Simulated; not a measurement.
# Cd2HgO3: one candidate of a structure search, part 2 of 4

Where does this trial cell of Cd2HgO3 go when cell and atoms are let free?

DFT PBE, scalar-relativistic, plane waves, PAW. Earlier steps stand in the parts before.

## Step 3: A loose first relaxation

File input.yaml:

```yaml
crystal:
  lattice:
    - [3.18415945, -1.83837531, 0.0]
    - [3.18415945, 1.83837531, 0.0]
    - [0.0, 0.0, 8.73148205]
  atoms:
    - { symbol: Cd, position: [0.0, 0.23467302, 0.66666667] }
    - { symbol: Cd, position: [0.76532698, 0.0, 0.33333333] }
    - { symbol: Hg, position: [0.23467302, 0.76532698, 0.0] }
    - { symbol: O, position: [0.55507499, 0.44492501, 0.5] }
    - { symbol: O, position: [0.0, 0.55507499, 0.16666667] }
    - { symbol: O, position: [0.44492501, 0.0, 0.83333333] }
basis:
  ecutwfc: 420
kpoints:
  mp_grid: { grid: [6, 6, 2] }
hamiltonian:
  xc: pbe
scf:
  occupations: { method: gaussian, width: 0.1 }
  lower_state_search: "off"
output:
  forces: true
  stress: true
  eigenvalues: true
relax:
  adjacent_minimum: "off"
  f_tol: 0.04
  max_steps: 70
  cell: { stress_tol: 0.4 }
```

The run is started by

```sh
$ dft run input.yaml --threads 1 --pin off --max-ram 2560MiB --backend cpu --events-out ev --progress --plain --runs-dir out
```

The log of the run:

```text
Warning: RAYON_NUM_THREADS=1 ignored (pool sized by the plan → 1); use --threads N
Engine: dft, x86_64-unknown-linux-gnu
Pseudopotentials: kind: paw
Pseudopotential: Cd, paw, valence charge 20, recommended cutoff 420 eV (normal), Cd.paw
Pseudopotential: Hg, paw, valence charge 20, recommended cutoff 420 eV (normal), Hg.paw
Pseudopotential: O, paw, valence charge 6, recommended cutoff 420 eV (normal), O.paw
Functional definition: PBE
  parameter kappa = 0.804
  parameter beta = 0.06672455060314922
  exchange = pbe_x(kappa = kappa, mu = beta*pi^2/3)
  correlation = pbe_c(beta = beta)
Crystal: 6 atoms, lattice volume = 102.223 Å³
Basis set: ecut = 420 eV, 1997 PW (Γ), exchange–correlation on 50×50×120 points (8 copies of the dense FFT grid, shifted against one another)
Bands: 47, of which v1, the nominal top of the filled ones, is band 39 counted from 1 (38 counted from 0)
Symmetry: 2 space group operations
Space group: C2 (ITA 5), of the structure as read, at distance tolerance 4.7e-5 Å
k-points: 26 of 72 (time reversal used)
Non-local potential: Cd, projectors of the file, l = 0: 3, l = 1: 2, l = 2: 2, l = 3: 1
Non-local potential: Hg, projectors of the file, l = 0: 3, l = 1: 2, l = 2: 2, l = 3: 1
Non-local potential: O, projectors of the file, l = 0: 2, l = 1: 2, l = 2: 1
PAW form: soft (Blöchl's): semilocal exchange-correlation on the pseudo side does not see the compensation charge
PAW one-centre angular grid: Cd, 590 points (default); XC on 64 Gauss nodes
PAW one-centre angular grid: Hg, 590 points (default); XC on 64 Gauss nodes
PAW one-centre angular grid: O, 110 points (default); XC on 64 Gauss nodes
Initial density: superposition of atomic densities (neutral atoms: chi_scale 0, normalization atom), corrected by the library's trained network
Initial wavefunctions: pseudopotential atomic-orbital guess
Functional: x = pbe(κ = 0.804, μ = 0.2195149727645171), c = pbe(β = 0.06672455060314922)
SCF iter   1: F=—  HF=-32020.989721 eV  |F-HF|=—  |Δ(HF+E_count)|=         —  Δρ=2.54e-3  dr2=4.74e-3  ethr=1.77e-3  ⟨swp⟩=6.0  Hψ=4340  notcnv=0  defer=7
preconditioner: auto → Resta (q_TF=auto, 2.608 Å⁻¹)  ε∞=5.9  [insulator: Δε(μ)=1.153 eV  Ē_g=12.241 eV  σ=0.100 eV  W_gap=1.00  n_scr=36 (ndim 8)  ℏωp=27.0 eV  f_vac=0.046  D(μ)=0.00/eV (n_scr^D=0)  ε∞_Penn≈5.9]
SCF iter   2: F=—  HF=-32020.991483 eV  |F-HF|=—  |Δ(HF+E_count)|=   1.76e-3  Δρ=1.33e-3  dr2=1.20e-3  ethr=6.08e-6  ⟨swp⟩=2.1  Hψ=1940  notcnv=0  defer=9
SCF iter   3: F=—  HF=-32020.991563 eV  |F-HF|=—  |Δ(HF+E_count)|=   8.02e-5  Δρ=7.49e-4  dr2=7.08e-4  ethr=1.53e-6  ⟨swp⟩=2.0  Hψ=1856  notcnv=0  defer=9
SCF iter   4: F=—  HF=-32020.991468 eV  |F-HF|=—  |Δ(HF+E_count)|=   9.49e-5  Δρ=1.56e-4  dr2=3.09e-5  ethr=9.08e-7  ⟨swp⟩=2.0  Hψ=1326  notcnv=0  defer=9
SCF iter   5: F=—  HF=-32020.991438 eV  |F-HF|=—  |Δ(HF+E_count)|=   3.05e-5  Δρ=9.91e-5  dr2=9.22e-6  ethr=3.96e-8  ⟨swp⟩=2.0  Hψ=1817  notcnv=0  defer=9
SCF iter   6: F=—  HF=-32020.991437 eV  |F-HF|=—  |Δ(HF+E_count)|=   7.19e-7  Δρ=3.85e-5  dr2=1.45e-6  ethr=1.18e-8  ⟨swp⟩=2.0  Hψ=1829  notcnv=0  defer=9
SCF iter   7: F=—  HF=-32020.991437 eV  |F-HF|=—  |Δ(HF+E_count)|=   2.56e-7  Δρ=9.81e-6  dr2=1.13e-7  ethr=1.86e-9  ⟨swp⟩=2.0  Hψ=1670  notcnv=0  defer=9
SCF iter   8: F=-32020.991438 eV  HF=-32020.991438 eV  |F-HF|=6.03e-9  |Δ(HF+E_count)|=   9.93e-8  Δρ=2.65e-6  dr2=6.74e-9  ethr=1.28e-10  ⟨swp⟩=8.3  Hψ=4291  notcnv=0
SCF 1 converged in 8 iterations: F = -32020.991438 eV  dr2 = 6.74e-9
relax step   1: F+E_penalty+E_count = -32020.99143759 eV  Δ(F+E_penalty+E_count) = +0.000e0 eV  max|allowed force component| = 8.042e-1 eV/Å  Δτ_max = 0.0000 Å  P = +1.110 GPa  Ω = 102.223 Å³  (8 SCF iters, dr2 threshold 1.00e-7 eV, accepted)
Crystal: 6 atoms, lattice volume = 94.440 Å³
Basis set: ecut = 420 eV, 1835 PW (Γ), exchange–correlation on 50×50×120 points (8 copies of the dense FFT grid, shifted against one another)
Initial density: handed on by an earlier stage of this run
Initial wavefunctions: those handed on with the density
iter 1 solved again at ethr=3.68e-4 eV; its pass at ethr=3.10e-3 eV (dr2=2.87e-1 eV) is discarded
SCF iter   1: F=—  HF=-32021.422647 eV  |F-HF|=—  |Δ(HF+E_count)|=         —  Δρ=2.91e-2  dr2=2.89e-1  ethr=3.68e-4  ⟨swp⟩=1.3  Hψ=5848  notcnv=0
preconditioner: auto → Resta (q_TF=auto, 2.643 Å⁻¹)  ε∞=6.0  [insulator: Δε(μ)=0.874 eV  Ē_g=12.596 eV  σ=0.100 eV  W_gap=1.00  n_scr=36 (ndim 8)  ℏωp=28.1 eV  f_vac=0.014  D(μ)=0.00/eV (n_scr^D=0)  ε∞_Penn≈6.0]
SCF iter   2: F=—  HF=-32021.371987 eV  |F-HF|=—  |Δ(HF+E_count)|=   5.07e-2  Δρ=1.31e-2  dr2=5.01e-2  ethr=3.68e-4  ⟨swp⟩=2.0  Hψ=1633  notcnv=0
SCF iter   3: F=—  HF=-32021.370146 eV  |F-HF|=—  |Δ(HF+E_count)|=   1.84e-3  Δρ=5.34e-3  dr2=7.82e-3  ethr=6.42e-5  ⟨swp⟩=2.5  Hψ=2097  notcnv=0
SCF iter   4: F=—  HF=-32021.371271 eV  |F-HF|=—  |Δ(HF+E_count)|=   1.13e-3  Δρ=9.81e-4  dr2=6.88e-4  ethr=1.00e-5  ⟨swp⟩=2.6  Hψ=1833  notcnv=0
SCF iter   5: F=—  HF=-32021.371474 eV  |F-HF|=—  |Δ(HF+E_count)|=   2.03e-4  Δρ=6.88e-4  dr2=4.21e-4  ethr=8.82e-7  ⟨swp⟩=2.0  Hψ=1833  notcnv=0
SCF iter   6: F=—  HF=-32021.371345 eV  |F-HF|=—  |Δ(HF+E_count)|=   1.29e-4  Δρ=1.99e-4  dr2=3.05e-5  ethr=5.40e-7  ⟨swp⟩=2.0  Hψ=1818  notcnv=0
SCF iter   7: F=—  HF=-32021.371355 eV  |F-HF|=—  |Δ(HF+E_count)|=   9.61e-6  Δρ=6.52e-5  dr2=3.31e-6  ethr=3.91e-8  ⟨swp⟩=2.2  Hψ=1806  notcnv=0
SCF iter   8: F=-32021.371357 eV  HF=-32021.371357 eV  |F-HF|=1.40e-7  |Δ(HF+E_count)|=   1.86e-6  Δρ=1.18e-5  dr2=1.33e-7  ethr=7.69e-10  ⟨swp⟩=8.1  Hψ=5048  notcnv=0
SCF 2 converged in 8 iterations: F = -32021.371357 eV  dr2 = 1.33e-7
relax step   2: F+E_penalty+E_count = -32021.37135707 eV  Δ(F+E_penalty+E_count) = -3.799e-1 eV  max|allowed force component| = 9.571e-1 eV/Å  Δτ_max = 0.1752 Å  P = +2.661 GPa  Ω = 94.440 Å³  energy of the carried Pulay correction = +2.096e-2 eV  (8 SCF iters, dr2 threshold 6.00e-7 eV, accepted)
Crystal: 6 atoms, lattice volume = 96.410 Å³
Basis set: ecut = 420 eV, 1857 PW (Γ), exchange–correlation on 50×50×120 points (8 copies of the dense FFT grid, shifted against one another)
iter 1 solved again at ethr=4.15e-4 eV; its pass at ethr=3.10e-3 eV (dr2=3.24e-1 eV) is discarded
SCF iter   1: F=—  HF=-32021.674999 eV  |F-HF|=—  |Δ(HF+E_count)|=         —  Δρ=2.65e-2  dr2=3.24e-1  ethr=4.15e-4  ⟨swp⟩=1.4  Hψ=5404  notcnv=0
preconditioner: auto → Resta (q_TF=auto, 2.634 Å⁻¹)  ε∞=6.0  [insulator: Δε(μ)=0.507 eV  Ē_g=12.373 eV  σ=0.100 eV  W_gap=1.00  n_scr=36 (ndim 8)  ℏωp=27.8 eV  f_vac=0.023  D(μ)=0.00/eV (n_scr^D=0)  ε∞_Penn≈6.0]
SCF iter   2: F=—  HF=-32021.615032 eV  |F-HF|=—  |Δ(HF+E_count)|=   6.00e-2  Δρ=1.11e-2  dr2=5.54e-2  ethr=4.15e-4  ⟨swp⟩=2.0  Hψ=2079  notcnv=0
SCF iter   3: F=—  HF=-32021.608858 eV  |F-HF|=—  |Δ(HF+E_count)|=   6.17e-3  Δρ=5.71e-3  dr2=1.21e-2  ethr=7.11e-5  ⟨swp⟩=2.0  Hψ=2124  notcnv=0
SCF iter   4: F=—  HF=-32021.609165 eV  |F-HF|=—  |Δ(HF+E_count)|=   3.07e-4  Δρ=1.71e-3  dr2=2.22e-3  ethr=1.55e-5  ⟨swp⟩=2.0  Hψ=1813  notcnv=0
SCF iter   5: F=—  HF=-32021.609038 eV  |F-HF|=—  |Δ(HF+E_count)|=   1.27e-4  Δρ=6.25e-4  dr2=2.72e-4  ethr=2.84e-6  ⟨swp⟩=2.0  Hψ=1527  notcnv=0
SCF iter   6: F=—  HF=-32021.609099 eV  |F-HF|=—  |Δ(HF+E_count)|=   6.08e-5  Δρ=1.11e-4  dr2=1.41e-5  ethr=3.49e-7  ⟨swp⟩=2.0  Hψ=1805  notcnv=0
SCF iter   7: F=—  HF=-32021.609106 eV  |F-HF|=—  |Δ(HF+E_count)|=   6.79e-6  Δρ=2.98e-5  dr2=6.69e-7  ethr=1.81e-8  ⟨swp⟩=2.0  Hψ=1805  notcnv=0
SCF iter   8: F=-32021.609106 eV  HF=-32021.609106 eV  |F-HF|=1.79e-8  |Δ(HF+E_count)|=   2.25e-8  Δρ=7.33e-6  dr2=4.34e-8  ethr=7.69e-10  ⟨swp⟩=8.1  Hψ=4834  notcnv=0
SCF 3 converged in 8 iterations: F = -32021.609106 eV  dr2 = 4.34e-8
relax step   3: F+E_penalty+E_count = -32021.60910589 eV  Δ(F+E_penalty+E_count) = -2.377e-1 eV  max|allowed force component| = 4.495e-1 eV/Å  Δτ_max = 0.1949 Å  P = -3.916 GPa  Ω = 96.410 Å³  energy of the carried Pulay correction = +1.550e-2 eV  (8 SCF iters, dr2 threshold 6.00e-7 eV, accepted)
[... from here on, the SCF cycles and remarks between the steps are left out ...]
relax step   4: F+E_penalty+E_count = -32021.83794318 eV  Δ(F+E_penalty+E_count) = -2.288e-1 eV  max|allowed force component| = 3.195e-1 eV/Å  Δτ_max = 0.1815 Å  P = +2.100 GPa  Ω = 89.176 Å³  energy of the carried Pulay correction = +3.610e-2 eV  (7 SCF iters, dr2 threshold 6.00e-7 eV, accepted)
relax step   5: F+E_penalty+E_count = -32021.94301639 eV  Δ(F+E_penalty+E_count) = -1.051e-1 eV  max|allowed force component| = 1.345e-1 eV/Å  Δτ_max = 0.2000 Å  P = +0.487 GPa  Ω = 89.732 Å³  energy of the carried Pulay correction = +3.446e-2 eV  (8 SCF iters, dr2 threshold 6.00e-7 eV, accepted)
relax step   6: F+E_penalty+E_count = -32021.95579061 eV  Δ(F+E_penalty+E_count) = -1.277e-2 eV  max|allowed force component| = 1.350e-1 eV/Å  Δτ_max = 0.1369 Å  P = -0.246 GPa  Ω = 91.695 Å³  energy of the carried Pulay correction = +2.875e-2 eV  (7 SCF iters, dr2 threshold 6.00e-7 eV, accepted)
relax step   7: F+E_penalty+E_count = -32021.95962829 eV  Δ(F+E_penalty+E_count) = -3.838e-3 eV  max|allowed force component| = 1.875e-2 eV/Å  Δτ_max = 0.0203 Å  P = -0.037 GPa  Ω = 91.497 Å³  energy of the carried Pulay correction = +2.932e-2 eV  (5 SCF iters, dr2 threshold 6.00e-7 eV, accepted)
relax step   8: F+E_penalty+E_count = -32021.98701100 eV  Δ(F+E_penalty+E_count) = -2.738e-2 eV  max|allowed force component| = 1.735e-2 eV/Å  Δτ_max = 0.0000 Å  P = +0.283 GPa  Ω = 91.497 Å³  stress off target by 1.38e0 GPa  SCF on the basis re-selected at this cell (its energy is not comparable with the rows above)  (6 SCF iters)
relax step   9: F+E_penalty+E_count = -32022.00623628 eV  Δ(F+E_penalty+E_count) = -1.923e-2 eV  max|allowed force component| = 5.488e-2 eV/Å  Δτ_max = 0.0905 Å  P = +0.267 GPa  Ω = 92.563 Å³  energy of the carried Pulay correction = -3.340e-3 eV  (6 SCF iters, dr2 threshold 6.00e-7 eV, accepted)
relax step  10: F+E_penalty+E_count = -32022.00160774 eV  Δ(F+E_penalty+E_count) = +4.629e-3 eV  max|allowed force component| = 2.785e-1 eV/Å  Δτ_max = 0.1296 Å  P = -0.912 GPa  Ω = 94.306 Å³  energy of the carried Pulay correction = -8.512e-3 eV  (6 SCF iters, dr2 threshold 6.00e-7 eV, accepted)
relax step  11: F+E_penalty+E_count = -32022.00994200 eV  Δ(F+E_penalty+E_count) = -8.334e-3 eV  max|allowed force component| = 7.421e-3 eV/Å  Δτ_max = 0.0171 Å  P = -0.011 GPa  Ω = 93.694 Å³  energy of the carried Pulay correction = -6.813e-3 eV  (5 SCF iters, dr2 threshold 6.00e-7 eV, accepted)
relax step  12: F+E_penalty+E_count = -32022.02897715 eV  Δ(F+E_penalty+E_count) = -1.904e-2 eV  max|allowed force component| = 7.798e-3 eV/Å  Δτ_max = 0.0000 Å  P = +0.255 GPa  Ω = 93.694 Å³  stress off target by 7.59e-1 GPa  SCF on the basis re-selected at this cell (its energy is not comparable with the rows above)  (6 SCF iters)
relax step  13: F+E_penalty+E_count = -32022.03349295 eV  Δ(F+E_penalty+E_count) = -4.516e-3 eV  max|allowed force component| = 1.060e-2 eV/Å  Δτ_max = 0.0561 Å  P = +0.047 GPa  Ω = 94.242 Å³  energy of the carried Pulay correction = -1.648e-3 eV  (5 SCF iters, dr2 threshold 6.00e-7 eV, accepted)
relax step  14: F+E_penalty+E_count = -32022.03329786 eV  Δ(F+E_penalty+E_count) = +1.951e-4 eV  max|allowed force component| = 1.002e-1 eV/Å  Δτ_max = 0.0636 Å  P = -0.212 GPa  Ω = 94.592 Å³  energy of the carried Pulay correction = -2.730e-3 eV  (8 SCF iters, accepted)
relax step  15: F+E_penalty+E_count = -32022.03421310 eV  Δ(F+E_penalty+E_count) = -9.152e-4 eV  max|allowed force component| = 3.867e-3 eV/Å  Δτ_max = 0.0054 Å  P = -0.015 GPa  Ω = 94.511 Å³  energy of the carried Pulay correction = -2.501e-3 eV  (5 SCF iters, dr2 threshold 6.00e-7 eV, accepted)
Basis set: ecut = 420 eV, 1839 PW (Γ), exchange–correlation on 48×48×144 points (8 copies of the dense FFT grid, shifted against one another)
iter 1 solved again at ethr=1.22e-7 eV; its pass at ethr=3.10e-3 eV (dr2=9.49e-5 eV) is discarded
SCF iter   1: F=—  HF=-32022.038871 eV  |F-HF|=—  |Δ(HF+E_count)|=         —  Δρ=3.07e-4  dr2=9.15e-6  ethr=1.22e-7  ⟨swp⟩=3.0  Hψ=7291  notcnv=0
preconditioner: auto → LDOS  [insulator: Δε(μ)=1.219 eV  Ē_g=12.748 eV  σ=0.100 eV  W_gap=0.82  n_scr=32 (ndim 8)  ℏωp=28.1 eV  f_vac=0.066  D(μ)=0.70/eV (n_scr^D=2)  ε∞_Penn≈5.8  β→1.0]
SCF iter   2: F=—  HF=-32022.039304 eV  |F-HF|=—  |Δ(HF+E_count)|=   4.33e-4  Δρ=7.96e-5  dr2=4.48e-6  ethr=1.17e-8  ⟨swp⟩=2.0  Hψ=1925  notcnv=0
SCF iter   3: F=—  HF=-32022.039292 eV  |F-HF|=—  |Δ(HF+E_count)|=   1.18e-5  Δρ=5.21e-5  dr2=2.62e-6  ethr=5.74e-9  ⟨swp⟩=2.0  Hψ=1925  notcnv=0
SCF iter   4: F=—  HF=-32022.039292 eV  |F-HF|=—  |Δ(HF+E_count)|=   2.84e-7  Δρ=2.00e-5  dr2=3.06e-7  ethr=3.36e-9  ⟨swp⟩=2.0  Hψ=1358  notcnv=0
SCF iter   5: F=—  HF=-32022.039292 eV  |F-HF|=—  |Δ(HF+E_count)|=   5.45e-8  Δρ=4.62e-6  dr2=1.97e-8  ethr=3.93e-10  ⟨swp⟩=2.0  Hψ=1715  notcnv=0
SCF iter   6: F=-32022.039292 eV  HF=-32022.039292 eV  |F-HF|=2.62e-10  |Δ(HF+E_count)|=   3.30e-9  Δρ=6.77e-7  dr2=3.52e-10  ethr=4.92e-12  ⟨swp⟩=2.3  Hψ=4284  notcnv=0
SCF 16 converged in 6 iterations: F = -32022.039292 eV  dr2 = 3.52e-10
relax step  16: F+E_penalty+E_count = -32022.03929200 eV  Δ(F+E_penalty+E_count) = -5.079e-3 eV  max|allowed force component| = 4.106e-3 eV/Å  Δτ_max = 0.0000 Å  P = +0.026 GPa  Ω = 94.511 Å³  stress off target by 2.03e-1 GPa  SCF on the basis re-selected at this cell (its energy is not comparable with the rows above)  (6 SCF iters)
basis re-selected at this cell: Δ(F+E_penalty+E_count) = -5.079e-3 eV, ΔP = +0.042 GPa vs the last step (what re-selecting the basis moved, of the pressure what is left beyond the Pulay correction that the steps carried, after the strain that the cell walked since its last selection, with what the two solves' SCF thresholds leave and, on support functions, any second-order correction that the steps lacked; it is no measure of the basis error at this ecutwfc). The dense FFT grid was sized anew with the basis: this SCF ran on 24×24×72 points, the steps before it on 24×24×64, so part of this shift can come from that change (see relax.cell in the input reference). This SCF's stress stands 2.03e-1 GPa from its target on what of the cell is left free (relax.cell.stress_tol is 4.00e-1 GPa) and its largest allowed force component is 4.11e-3 eV/Å (relax.f_tol is 4.00e-2 eV/Å): within both
SCF converged after 6 iterations
Free energy (F): -32022.039292 eV
Harris-Foulkes:  -32022.039292 eV  (|F-HF|=2.62e-10)
Internal energy: -32022.035790 eV  (E = F + TS)
E sigma→0 (E₀):  -32022.037541 eV
Entropy (-TS):   -0.003502 eV (-0.584 meV/atom)
Fermi energy:    10.293878 eV
--- Per-component energies (eV) ---
  E_band       = -1278.502872
  E_kinetic    = 2132.640232
  E_local      = -10277.560080  (includes V_loc(G=0)·N_el)
  E_nonlocal   = 287.978481
  E_hartree    = 4597.748620
  E_xc         = -792.520308
  E_vxc        = -984.335744  (∫ρ·V_xc dr)
  E_paw        = -18587.286655  (= ΣΔE_a)
  E_vpaw       = -1632.729915  (= ΣTr[D̂ρ^β])
  E_aug_tail   = 0.008158  (compensation charges beyond the density's cutoff)
  E_ewald      = -9383.044238
  E_smearing   = -0.003502  (= −TS)
  E_closure    = 0.000000  (closes the sum)
  Σ components = -32022.039292   (vs F -32022.039292, Δ=0.00e0)
--- Forces (eV/Å), atoms counted from 1 ---
  atom   1  Cd    -0.00061928    -0.00000646     0.00194717
  atom   2  Cd     0.00061928    -0.00000646    -0.00194717
  atom   3  Hg     0.00000000    -0.00006703    -0.00000000
  atom   4  O     -0.00000000     0.00027285     0.00000000
  atom   5  O      0.00076070    -0.00009643    -0.00410588
  atom   6  O     -0.00076070    -0.00009643     0.00410588
  max |Σ_I F_I| component: 3.19e-8 eV/Å
--- Stress (GPa, compression-positive) ---
       -0.025103       0.000000       0.154620
        0.000000       0.005949       0.000000
        0.154619       0.000000       0.097996
  P = ⅓ Tr σ = 0.0263 GPa (0.263 kbar)
--- Band table (eV; the first three rows and the last of 26) ---
  k-point 0: bands = ["-104.3382", "-89.9853", "-89.9849", "-52.8874", "-52.7310", "-52.7278", "-51.1038", "-51.0968", "-51.0693", "-51.0679", "-51.0641", "-51.0628", "-7.3769", "-6.8519", "-6.0671", "2.5617", "3.2414", "3.3364", "3.3427", "3.4399", "3.4500", "3.5625", "3.7662", "3.7727", "3.8878", "3.9067", "4.0913", "4.1291", "4.1728", "4.1770", "4.8269", "6.6943", "8.4873", "8.8507", "8.8678", "9.7167", "9.7393", "10.0104", "10.0229", "10.1467", "13.6846", "13.9458", "16.3105", "18.7318", "22.0458", "22.1026", "23.0302"]
  k-point 1: bands = ["-104.3382", "-89.9853", "-89.9849", "-52.8873", "-52.7310", "-52.7278", "-51.1038", "-51.0968", "-51.0693", "-51.0679", "-51.0641", "-51.0628", "-7.3257", "-6.9489", "-6.0154", "2.3537", "3.2155", "3.2170", "3.3894", "3.6484", "3.6881", "3.6887", "3.7710", "3.7790", "3.9178", "3.9213", "3.9334", "3.9405", "4.1900", "4.2003", "4.9446", "6.7251", "7.7801", "9.1646", "9.1694", "9.2386", "9.2541", "10.2014", "10.2163", "11.4476", "12.2349", "14.7734", "15.8243", "20.1563", "20.9562", "21.8834", "22.0660"]
  k-point 2: bands = ["-104.3382", "-89.9852", "-89.9848", "-52.8872", "-52.7329", "-52.7287", "-51.1032", "-51.0971", "-51.0701", "-51.0687", "-51.0652", "-51.0641", "-7.3080", "-6.8119", "-6.0269", "2.5159", "3.3204", "3.3298", "3.4037", "3.5228", "3.6318", "3.6840", "3.7567", "3.8245", "3.8606", "3.9501", "4.0343", "4.0670", "4.1714", "4.2049", "5.1932", "6.6896", "7.7495", "8.7957", "8.9764", "9.0903", "9.2079", "9.3747", "10.1529", "11.4515", "13.9397", "14.6968", "16.9669", "18.6134", "19.9006", "20.6925", "21.6385"]
  k-point 25: bands = ["-104.3380", "-89.9849", "-89.9848", "-52.8867", "-52.7362", "-52.7333", "-51.1010", "-51.0985", "-51.0756", "-51.0741", "-51.0661", "-51.0642", "-7.1370", "-6.6605", "-5.8883", "2.5340", "3.0006", "3.2494", "3.3854", "3.4584", "3.6793", "3.8941", "3.8957", "3.9995", "4.0759", "4.2323", "4.2878", "4.3127", "4.3486", "4.4077", "6.6654", "6.7821", "7.1168", "7.6077", "8.0824", "8.4450", "8.7537", "9.4644", "10.2290", "12.1896", "14.0680", "15.1356", "16.2669", "16.9050", "19.0601", "19.2802", "20.0253"]
--- Relaxed structure (13 steps of the walk, 13 accepted, 3 SCFs on fresh bases) ---
  F+E_penalty+E_count = -32022.03929200 eV   max|allowed force component| = 4.106e-3 eV/Å   (the final SCF, on the basis selected at the relaxed cell)
  cell:  # Å, volume = 94.5106 Å³
    - [2.952008107185635, -1.7398378282116853, 0.6340893282373151]
    - [2.952008107185635, 1.7398378282116853, 0.6340893282373151]
    - [1.7387758604867212, 0.0, 9.574262071830796]
  atoms:
    - { symbol: Cd, position: [-0.0926064522133418, 0.24072288400085334, 0.648715092479875] }
    - { symbol: Cd, position: [0.7592771159991468, 0.09260645221334164, 0.35128490752012487] }
    - { symbol: Hg, position: [0.3333112216963265, 0.6666887783036738, 0.0] }
    - { symbol: O, position: [0.33338327730551015, 0.6666167226944901, 0.5000000000000001] }
    - { symbol: O, position: [0.17303680603765056, 0.5064019688252923, 0.22140553721067502] }
    - { symbol: O, position: [0.493598031174708, -0.17303680603765087, 0.778594462789325] }
```

Wall time 6 min (1 thread of Intel Xeon at 2.50GHz (Skylake/Cascade Lake), shared host); peak memory 0.42 GiB.

Relaxation path:

| step | E - E(step 1) (eV/cell) | largest force component (eV/Å) | pressure (GPa) | volume (Å³) |
| --- | --- | --- | --- | --- |
| 1 | 0.0000 | 0.8042 | 1.11 | 102.22 |
| 2 | -0.3799 | 0.9571 | 2.66 | 94.44 |
| 3 | -0.6177 | 0.4495 | -3.92 | 96.41 |
| 4 | -0.8465 | 0.3195 | 2.10 | 89.18 |
| 5 | -0.9516 | 0.1345 | 0.49 | 89.73 |
| 6 | -0.9644 | 0.1350 | -0.25 | 91.69 |
| 7 | -0.9682 | 0.0188 | -0.04 | 91.50 |
| 8 | -0.9956 | 0.0173 | 0.28 | 91.50 |
| 9 | -1.0148 | 0.0549 | 0.27 | 92.56 |
| 10 | -1.0102 | 0.2785 | -0.91 | 94.31 |
| 11 | -1.0185 | 0.0074 | -0.01 | 93.69 |
| 12 | -1.0375 | 0.0078 | 0.25 | 93.69 |
| 13 | -1.0421 | 0.0106 | 0.05 | 94.24 |
| 14 | -1.0419 | 0.1002 | -0.21 | 94.59 |
| 15 | -1.0428 | 0.0039 | -0.02 | 94.51 |
| 16 | -1.0479 | 0.0041 | 0.03 | 94.51 |

Step 1 is the start. Steps 8, 12, 16 each repeat the geometry before them on a plane-wave basis chosen anew, so the energy can jump there without any move. The walk judges its steps with a correction for the finite basis (Pulay term) that this column leaves out, so accepted steps can climb here and lower ones be refused.

Lengths and angles in the start's conventional setting:

|  | before | after | change |
| --- | --- | --- | --- |
| a (Å) | 6.368 | 6.039 | -5.2 % |
| b (Å) | 3.677 | 3.480 | -5.4 % |
| c (Å) | 8.731 | 9.731 | +11.4 % |
| β (°) | 90.00 | 67.58 | -24.9 % |
| volume (Å³/atom) | 17.04 | 15.75 | -7.5 % |
| shortest distance (Å) | 2.031 | 1.997 | -1.7 % |
| space group (0.01 Å) | C2 | C2/m | changed |

[end of part 2 of 4]
